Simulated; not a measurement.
# CH7AlBN: single points with varied inputs

Aim: run CH7AlBN under a spread of inputs, and see what each costs and gives.

Method: the settings change from run to run; program: unnamed code, Gaussian basis.

### Step 1. The geometry

The structure was relaxed beforehand with PBE0-D4 in a triple-zeta def2 set.

SMILES `[BH2][Al]([CH3])[NH2]`, 11 atoms, charge 0, spin multiplicity 1.

Atoms are counted from 1 here; the program's logs count them from 0.

Bond lengths: B1–Al2 2.131 Å, B1–H5 1.201 Å, B1–H6 1.201 Å, Al2–C3 1.959 Å, Al2–N4 1.777 Å, C3–H7 1.094 Å, C3–H8 1.095 Å, C3–H9 1.095 Å, N4–H10 1.008 Å, N4–H11 1.007 Å. Angles: Al2–B1–H5 123.2°, Al2–B1–H6 123.2°, H5–B1–H6 113.6°, B1–Al2–C3 123.4°, B1–Al2–N4 118.9°, C3–Al2–N4 117.7°, Al2–C3–H7 112.2°, Al2–C3–H8 111.3°, Al2–C3–H9 111.4°, H7–C3–H8 107.6°, H7–C3–H9 107.6°, H8–C3–H9 106.5°, Al2–N4–H10 124.4°, Al2–N4–H11 125.8°, H10–N4–H11 109.8°.

As a file:

```xyz
11
charge 0, multiplicity 1
B    -0.9755    1.9166   -0.2612
Al   -0.0154    0.0166   -0.1743
C     0.5202   -0.8452    1.5016
N     0.3233   -0.8447   -1.6907
H    -0.3740    2.9544   -0.3286
H    -2.1683    2.0531   -0.2182
H     0.9927   -1.8172    1.3341
H     1.2290   -0.2246    2.0598
H    -0.3395   -1.0043    2.1608
H     0.7716   -1.7455   -1.7463
H     0.1013   -0.5161   -2.6163
```

### Step 2. revPBE0/def2-SVP

Options: multiplicity 3, restricted open-shell orbitals.

The input, in.yaml:

```yaml
crystal:
  periodic: [false, false, false]
  atoms:
    - {symbol: B, position_ang: [-0.975478, 1.916578, -0.261218]}
    - {symbol: Al, position_ang: [-0.015436, 0.016578, -0.174349]}
    - {symbol: C, position_ang: [0.520196, -0.845197, 1.501640]}
    - {symbol: N, position_ang: [0.323342, -0.844677, -1.690735]}
    - {symbol: H, position_ang: [-0.374026, 2.954351, -0.328556]}
    - {symbol: H, position_ang: [-2.168289, 2.053085, -0.218166]}
    - {symbol: H, position_ang: [0.992709, -1.817197, 1.334058]}
    - {symbol: H, position_ang: [1.228971, -0.224598, 2.059751]}
    - {symbol: H, position_ang: [-0.339545, -1.004344, 2.160770]}
    - {symbol: H, position_ang: [0.771640, -1.745530, -1.746333]}
    - {symbol: H, position_ang: [0.101316, -0.516150, -2.616262]}
basis:
  gaussian: {orbitals: def2-SVP}
magnetization: {spin_polarized: false, initial_magnetization: 2}
hamiltonian: {xc: {name: revPBE0}}
```

Run with:

```console
dft run in.yaml --threads 2 --pin off --events-out ev --progress --plain --max-ram 4352MiB
```

Log:

```text
Functional definition: revPBE0
  name "revPBE0"
  cite "Zhang & Yang, Phys. Rev. Lett. 80, 890 (1998) doi:10.1103/PhysRevLett.80.890"
  cite "Adamo & Barone, J. Chem. Phys. 110, 6158 (1999) doi:10.1063/1.478522"
  cite "Perdew, Burke & Ernzerhof, Phys. Rev. Lett. 77, 3865 (1996) doi:10.1103/PhysRevLett.77.3865"
  parameter a = 0.25
  parameter kappa = 1.245
  parameter beta = 0.06672455060314922
  exchange = (1 - a)*pbe_x(kappa = kappa, mu = beta*pi^2/3) + a*exact_x
  correlation = pbe_c(beta = beta)
958 factors; integrals over basis functions are off by at most 1.3e-3 eV
mean field evaluation 1: about -9894.5909 eV, gradient 6.5e1 eV
mean field evaluation 2: about -9894.8002 eV, gradient 6.5e1 eV
mean field evaluation 4: about -9897.1198 eV, gradient 3.7e1 eV
mean field evaluation 8: about -9904.4807 eV, gradient 1.4e0 eV
mean field evaluation 16: about -9904.5019 eV, gradient 1.2e-3 eV
mean field evaluation 32: about -9875.0069 eV, gradient 5.8e1 eV
mean field -9904.50190367 eV, -363.9837314474 hartree, gradient 5.9e-5 eV, S^2 2.000000; 1 other end points of the search recorded, 0 dependent functions left out
reference -9904.50194433 eV, -363.9837329417 hartree; 20, 18 occupied and 75, 77 virtual orbitals, 958 factors
Total energy: -9904.50194433 eV, -363.9837329417 hartree
```

It took 3.1 s on 2 threads of Intel Xeon Platinum 8375C at 2.90GHz, shared host.

### Step 3. PBE-QIDH/cc-pVTZ-DK

This run has a point charge of 0.50 e beside it, high accuracy.

in.yaml, as its differences from that of step 2:

```diff
@@ -15,4 +15,5 @@
 basis:
-  gaussian: {orbitals: def2-SVP}
-magnetization: {spin_polarized: false, initial_magnetization: 2}
-hamiltonian: {xc: {name: revPBE0}}
+  gaussian: {orbitals: cc-pVTZ-DK, point_charges: [{charge: 0.50, position_ang: [6.196, -0.626, -0.659]}]}
+hamiltonian: {xc: {name: PBE-QIDH}}
+accuracy: high
+output: {forces: true}
```

Same command.

Log (excerpt; [...] marks lines left out):

```text
Functional definition: PBE-QIDH
  name "PBE-QIDH"
  cite "Brémond, Sancho-García, Pérez-Jiménez & Adamo, J. Chem. Phys. 141, 031101 (2014) doi:10.1063/1.4890314"
  cite "Perdew, Burke & Ernzerhof, Phys. Rev. Lett. 77, 3865 (1996) doi:10.1103/PhysRevLett.77.3865"
[...]
3980 factors; integrals over basis functions are off by at most 1.4e-8 eV
[...]
mean field -9913.01607970 eV, -364.2966216453 hartree, gradient 3.5e-8 eV, S^2 0.000000; 0 other end points of the search recorded, 0 dependent functions left out
8 core orbitals not correlated: weight in the atoms' cores, before any rotation towards them, 1.000 or more for the frozen orbitals, at most 0.000 for the correlated occupied ones
reference -9913.01608119 eV, -364.2966217000 hartree; 11, 11 occupied and 203, 203 virtual orbitals, 3980 factors
second order -17.57580023 eV of doubles, -0.00000000 eV of singles
[...]
Atom 1 at    -0.015436     0.016578    -0.174349 Å, force    -0.155614     0.019821     0.017314 eV/Å
Atom 2 at     0.520196    -0.845197     1.501640 Å, force     0.119157    -0.085275     0.102943 eV/Å
Atom 3 at     0.323342    -0.844677    -1.690735 Å, force     0.203088    -0.105945    -0.163811 eV/Å
Atom 4 at    -0.374026     2.954351    -0.328556 Å, force    -0.065803    -0.131136     0.000436 eV/Å
Atom 5 at    -2.168289     2.053085    -0.218166 Å, force     0.173227    -0.041592    -0.012072 eV/Å
Atom 6 at     0.992709    -1.817197     1.334058 Å, force    -0.087731     0.135878     0.058977 eV/Å
Atom 7 at     1.228971    -0.224598     2.059751 Å, force    -0.120105    -0.097874    -0.059793 eV/Å
Atom 8 at    -0.339545    -1.004344     2.160770 Å, force     0.156317     0.026866    -0.120142 eV/Å
Atom 9 at     0.771640    -1.745530    -1.746333 Å, force    -0.158238     0.174123    -0.026285 eV/Å
Atom 10 at     0.101316    -0.516150    -2.616262 Å, force     0.031114    -0.094659     0.188750 eV/Å
Dipole moment:    -0.033465    -0.110239    -0.112951 e Å
```

Wall time 46 s (2 threads of Intel Xeon Platinum 8375C at 2.90GHz, shared host); peak memory 1.3 GiB.

Largest force 0.282 eV/Å, dipole 0.77 D.

### Step 4. BLYP/pcseg-2

in.yaml, as its differences from that of step 3:

```diff
@@ -15,5 +15,4 @@
 basis:
-  gaussian: {orbitals: cc-pVTZ-DK, point_charges: [{charge: 0.50, position_ang: [6.196, -0.626, -0.659]}]}
-hamiltonian: {xc: {name: PBE-QIDH}}
-accuracy: high
+  gaussian: {orbitals: pcseg-2}
+hamiltonian: {xc: {name: BLYP}}
 output: {forces: true}
```

Same command.

Log (excerpt; [...] marks lines left out):

```text
Functional definition: BLYP
  name "BLYP"
  cite "Becke, Phys. Rev. A 38, 3098 (1988) doi:10.1103/PhysRevA.38.3098"
  cite "Lee, Yang & Parr, Phys. Rev. B 37, 785 (1988) doi:10.1103/PhysRevB.37.785"
[...]
1114 factors; their error is unknown
[...]
mean field -9914.55955367 eV, -364.3533432674 hartree, gradient 3.6e-5 eV, S^2 0.000000; 0 other end points of the search recorded, 0 dependent functions left out
[...]
reference -9914.55999295 eV, -364.3533594108 hartree; 19, 19 occupied and 203, 203 virtual orbitals, 1114 factors
Total energy: -9914.55999295 eV, -364.3533594108 hartree
Atom 0 at    -0.975478     1.916578    -0.261218 Å, force    -0.029591     0.058058    -0.023346 eV/Å
Atom 1 at    -0.015436     0.016578    -0.174349 Å, force    -0.128779     0.270028     0.150642 eV/Å
Atom 2 at     0.520196    -0.845197     1.501640 Å, force     0.013306    -0.017687     0.054473 eV/Å
Atom 3 at     0.323342    -0.844677    -1.690735 Å, force    -0.004249     0.010009     0.010583 eV/Å
Atom 4 at    -0.374026     2.954351    -0.328556 Å, force    -0.000913     0.010670     0.007973 eV/Å
Atom 5 at    -2.168289     2.053085    -0.218166 Å, force    -0.006745     0.006762     0.008412 eV/Å
Atom 6 at     0.992709    -1.817197     1.334058 Å, force     0.071963    -0.145786    -0.008316 eV/Å
Atom 7 at     1.228971    -0.224598     2.059751 Å, force     0.103542     0.073809     0.092369 eV/Å
Atom 8 at    -0.339545    -1.004344     2.160770 Å, force    -0.111356    -0.032700     0.105585 eV/Å
Atom 9 at     0.771640    -1.745530    -1.746333 Å, force     0.157011    -0.319578    -0.057454 eV/Å
Atom 10 at     0.101316    -0.516150    -2.616262 Å, force    -0.064190     0.086416    -0.340922 eV/Å
Dipole moment:     0.056739    -0.126909    -0.116074 e Å
```

Run time: 2.8 s. Hardware: 2 threads of Intel Xeon Platinum 8375C at 2.90GHz, shared host.

Largest force 0.361 eV/Å, dipole 0.87 D.

### Step 5. wPBEh/aug-pcseg-2

Options: charge +1, multiplicity 2.

in.yaml, as its differences from that of step 4:

```diff
@@ -15,4 +15,6 @@
 basis:
-  gaussian: {orbitals: pcseg-2}
-hamiltonian: {xc: {name: BLYP}}
+  gaussian: {orbitals: aug-pcseg-2}
+total_charge: 1
+magnetization: {spin_polarized: true, initial_magnetization: 1}
+hamiltonian: {xc: {name: wPBEh}}
 output: {forces: true}
```

The command is unchanged.

Log (excerpt; [...] marks lines left out):

```text
Functional definition: wPBEh
  name "wPBEh"
  cite "Heyd, Scuseria & Ernzerhof, J. Chem. Phys. 118, 8207 (2003) doi:10.1063/1.1564060"
  cite "Krukau, Vydrov, Izmaylov & Scuseria, J. Chem. Phys. 125, 224106 (2006) doi:10.1063/1.2404663"
  cite "Heyd & Scuseria, J. Chem. Phys. 120, 7274 (2004) doi:10.1063/1.1668634"
  cite "Ernzerhof & Perdew, J. Chem. Phys. 109, 3313 (1998) doi:10.1063/1.476928"
  cite "Perdew, Burke & Ernzerhof, Phys. Rev. Lett. 77, 3865 (1996) doi:10.1103/PhysRevLett.77.3865"
  parent pbe
[...]
1353 factors; their error is unknown
208 factors; integrals over basis functions are off by at most 1.9e-6 eV
[...]
mean field -9900.27689844 eV, -363.8284653690 hartree, gradient 1.2e-5 eV, S^2 0.763221; 3 other end points of the search recorded, 0 dependent functions left out
[...]
Atom 1 at    -0.015436     0.016578    -0.174349 Å, force     0.509165    -1.104671    -0.144274 eV/Å
Atom 2 at     0.520196    -0.845197     1.501640 Å, force     0.331277     0.103762     1.305274 eV/Å
Atom 3 at     0.323342    -0.844677    -1.690735 Å, force     0.031350     0.433108    -0.043543 eV/Å
Atom 4 at    -0.374026     2.954351    -0.328556 Å, force     0.632138    -0.523624    -0.040652 eV/Å
Atom 5 at    -2.168289     2.053085    -0.218166 Å, force     0.150356    -0.665434     0.009086 eV/Å
Atom 6 at     0.992709    -1.817197     1.334058 Å, force    -0.042162     0.083182    -0.574106 eV/Å
Atom 7 at     1.228971    -0.224598     2.059751 Å, force    -0.060111     0.070700    -0.159422 eV/Å
Atom 8 at    -0.339545    -1.004344     2.160770 Å, force    -0.173364     0.191260    -0.264173 eV/Å
Atom 9 at     0.771640    -1.745530    -1.746333 Å, force    -0.295344    -0.369535     0.014036 eV/Å
Atom 10 at     0.101316    -0.516150    -2.616262 Å, force     0.224657     0.096248    -0.247825 eV/Å
Dipole moment:    -0.075935     0.183488    -0.114801 e Å
```

Run time: 2 min. Hardware: 2 threads of Intel Xeon Platinum 8375C at 2.90GHz, shared host; peak memory 1.2 GiB.

Largest force 2.138 eV/Å, ⟨S²⟩ 0.763.

### Step 6. BLYP/def2-SVP

Options: charge +1, multiplicity 2.

in.yaml, as its differences from that of step 5:

```diff
@@ -15,6 +15,5 @@
 basis:
-  gaussian: {orbitals: aug-pcseg-2}
+  gaussian: {orbitals: def2-SVP}
 total_charge: 1
 magnetization: {spin_polarized: true, initial_magnetization: 1}
-hamiltonian: {xc: {name: wPBEh}}
-output: {forces: true}
+hamiltonian: {xc: {name: BLYP}}
```

Launched as before.

Log:

```text
Functional definition: BLYP
  name "BLYP"
  cite "Becke, Phys. Rev. A 38, 3098 (1988) doi:10.1103/PhysRevA.38.3098"
  cite "Lee, Yang & Parr, Phys. Rev. B 37, 785 (1988) doi:10.1103/PhysRevB.37.785"
  parameter beta = 0.0042
  parameter a = 0.04918
  parameter b = 0.132
  parameter c = 0.2533
  parameter d = 0.349
  exchange = b88_x(beta = beta)
  correlation = lyp_c(a = a, b = b, c = c, d = d)
1083 factors; their error is unknown
mean field evaluation 1: about -9869.6003 eV, gradient 7.9e1 eV
mean field evaluation 2: about -9725.1034 eV, gradient 1.4e2 eV
mean field evaluation 4: about -9869.2405 eV, gradient 4.8e1 eV
mean field evaluation 8: about -9895.9957 eV, gradient 1.9e1 eV
mean field evaluation 16: about -9899.1477 eV, gradient 4.5e-1 eV
mean field evaluation 32: about -9899.1112 eV, gradient 8.7e-6 eV
mean field -9899.11168092 eV, -363.7856444149 hartree, gradient 7.1e-6 eV, S^2 0.754192; 3 other end points of the search recorded, 0 dependent functions left out
reference -9899.11204149 eV, -363.7856576657 hartree; 19, 18 occupied and 76, 77 virtual orbitals, 1083 factors
Total energy: -9899.11204149 eV, -363.7856576657 hartree
```

It took 4.2 s on 2 threads of Intel Xeon Platinum 8375C at 2.90GHz, shared host.

⟨S²⟩ 0.754.

[end of part 1 of 2]
